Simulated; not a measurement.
# PdWSe3: one candidate of a structure search, part 3 of 3

Where does this trial cell of PdWSe3 go when cell and atoms are let free?

DFT PBE, scalar-relativistic, plane waves, PAW.

**5. Spin check on a coarse mesh**

input.yaml reads:

```yaml
crystal:
  lattice:
    - [4.9181101713, 0.0, 0.0]
    - [0.0, 4.9181101713, 0.0]
    - [0.0, 0.0, 4.9181101713]
  atoms:
    - { symbol: Pd, position: [0.0, 0.0, 0.0], spin: 1.0 }
    - { symbol: W, position: [0.5, 0.5, 0.5] }
    - { symbol: Se, position: [0.5, 0.0, 0.5] }
    - { symbol: Se, position: [0.0, 0.5, 0.5] }
    - { symbol: Se, position: [0.5, 0.5, 0.0] }
basis:
  ecutwfc: 420
kpoints:
  mp_grid: { grid: [4, 4, 4] }
hamiltonian:
  xc: pbe
scf:
  occupations: { method: gaussian, width: 0.1 }
  lower_state_search: "off"
output:
  forces: true
  stress: true
  eigenvalues: true
  populations: true
magnetization:
  spin_polarized: true
```

The run is started by

```sh
$ dft run input.yaml --threads 1 --pin off --max-ram 2560MiB --backend cpu --events-out ev --progress --plain --runs-dir out
```

Standard output, shortened:

```text
[...]
SCF converged after 21 iterations
Magnetization: -0.0000 μB (40.0000 up, 40.0000 down)
Absolute magnetization: 0.0000 μB (∫|ρ↑−ρ↓|, with the PAW one-centre terms)
Spin contamination: 0.0000 ħ² per cell (⟨S²⟩ above its minimum at these occupations)
[...]
       -0.000000      -0.279640      -0.000000
        0.000000       0.000000      -0.279640
  P = ⅓ Tr σ = -0.2796 GPa (-2.796 kbar)
--- Band table (eV; the first three rows and the last of 20) ---
[...]
--- Löwdin populations: 5 sites ---
  site symbol       q [e]    m [muB]
     0     Pd     17.5245    -0.0000
     1      W     13.5280     0.0000
     2     Se     16.2211    -0.0000
     3     Se     16.2211    -0.0000
     4     Se     16.2211    -0.0000
  spilling = 0.003554 (of n_electrons = 80.000000)
```

Wall time 17 s (1 thread of Arm Neoverse V1, shared host); peak memory 0.44 GiB.

Site by site:

| atom | Löwdin electrons |
| --- | --- |
| Pd1 | 17.52 |
| W2 | 13.53 |
| Se3 | 16.22 |
| Se4 | 16.22 |
| Se5 | 16.22 |

The Löwdin counts miss 0.28 of the 80 electrons, which the atomic orbitals do not span, so they are no charges.

The same cell is solved with trial moments on Pd. The largest site moment that stays is 0.00 μB and the cell's total 0.00 μB. The workflow keeps spin only above 0.25 μB on a site, so the next run goes without spin.

**6. Full relaxation**

The end of the coarse run is made exact in the group found at a tolerance of 0.06 Å and reduced to its primitive cell.

input.yaml reads:

```yaml
crystal:
  lattice:
    - [4.9181101713, 0.0, 0.0]
    - [0.0, 4.9181101713, 0.0]
    - [0.0, 0.0, 4.9181101713]
  atoms:
    - { symbol: Pd, position: [0.0, 0.0, 0.0] }
    - { symbol: W, position: [0.5, 0.5, 0.5] }
    - { symbol: Se, position: [0.5, 0.0, 0.5] }
    - { symbol: Se, position: [0.0, 0.5, 0.5] }
    - { symbol: Se, position: [0.5, 0.5, 0.0] }
basis:
  ecutwfc: 420
kpoints:
  mp_grid: { grid: [8, 8, 8] }
hamiltonian:
  xc: pbe
scf:
  occupations: { method: gaussian, width: 0.1 }
output:
  forces: true
  stress: true
  eigenvalues: true
relax:
  adjacent_minimum: "off"
  f_tol: 0.01
  max_steps: 80
  cell: { stress_tol: 0.05 }
```

The run is started by

```sh
$ dft run input.yaml --threads 1 --pin off --max-ram 2560MiB --backend cpu --events-out ev --progress --plain --runs-dir out
```

Standard output, shortened:

```text
Warning: RAYON_NUM_THREADS=1 ignored (pool sized by the plan → 1); use --threads N
[...]
Pseudopotentials: kind: paw
Pseudopotential: Pd, paw, valence charge 18, recommended cutoff 420 eV (normal), Pd.paw
Pseudopotential: W, paw, valence charge 14, recommended cutoff 420 eV (normal), W.paw
Pseudopotential: Se, paw, valence charge 16, recommended cutoff 420 eV (normal), Se.paw
Functional definition: PBE
[...]
Crystal: 5 atoms, lattice volume = 118.958 Å³
[...]
  cell:  # Å, volume = 118.6359 Å³
    - [4.91366262068871, -1.6049416203226965e-35, 4.81482486096809e-35]
    - [-1.6049416203226965e-35, 4.91366262068871, 0.0]
    - [4.81482486096809e-35, 0.0, 4.91366262068871]
  atoms:
    - { symbol: Pd, position: [-5.7108274150544935e-37, -9.178115482722552e-38, 3.875204312360325e-37] }
    - { symbol: W, position: [0.5, 0.5, 0.5] }
    - { symbol: Se, position: [0.5, -1.5296859254611617e-38, 0.5] }
    - { symbol: Se, position: [1.0605822327048e-36, 0.5, 0.5] }
    - { symbol: Se, position: [0.5, 0.5, 8.158324858941901e-38] }
```

It took 45 s on 1 thread of Arm Neoverse V1, shared host; peak memory 0.48 GiB.

The steps of the relaxation:

| step | E - E(step 1) (eV/cell) | largest force component (eV/Å) | pressure (GPa) | volume (Å³) |
| --- | --- | --- | --- | --- |
| 1 | 0.0000 | 0.0000 | -0.23 | 118.96 |
| 2 | -0.0003 | 0.0000 | 0.07 | 118.54 |
| 3 | -0.0003 | 0.0000 | 0.00 | 118.64 |
| 4 | -0.0002 | 0.0000 | 0.00 | 118.64 |

Step 1 is the start. Step 4 repeats the geometry before it on a plane-wave basis chosen anew for that cell, so its energy need not be comparable with the rows above.

|  | before | after | change |
| --- | --- | --- | --- |
| a (Å) | 4.918 | 4.914 | -0.1 % |
| b (Å) | 4.918 | 4.914 | -0.1 % |
| c (Å) | 4.918 | 4.914 | -0.1 % |
| volume (Å³/atom) | 23.79 | 23.73 | -0.3 % |
| shortest distance (Å) | 2.459 | 2.457 | -0.1 % |
| space group (0.01 Å) | Pm-3m | Pm-3m | same |

The run keeps the 48 symmetry operations of the start, so it could not have lowered the symmetry.

**7. Summary of results**

What follows sums up all 3 parts. Changes of volume or cell count from the first structure of part 1.

| quantity | value |
| --- | --- |
| symmetry at the end (tolerance 0.05 Å) | space group Pm-3m (No. 221) |
| conventional cell | a = 4.914 Å, b = 4.914 Å, c = 4.914 Å, α = 90.00°, β = 90.00°, γ = 90.00° |
| volume | 23.73 Å³/atom |
| energy over the elements | +0.53 eV/atom |
| gap on the mesh | none (metal) |

What this shows: The space group Pm-3m (No. 221) is kept, and the volume per atom shrinks by 6.8 % from the first guess. The formation energy is positive, so the separate elements lie lower. No finished test with a distortion of lower symmetry is shown, so the end may be a saddle point. The runs treat W without spin-orbit coupling. Other magnetic orders were not searched.
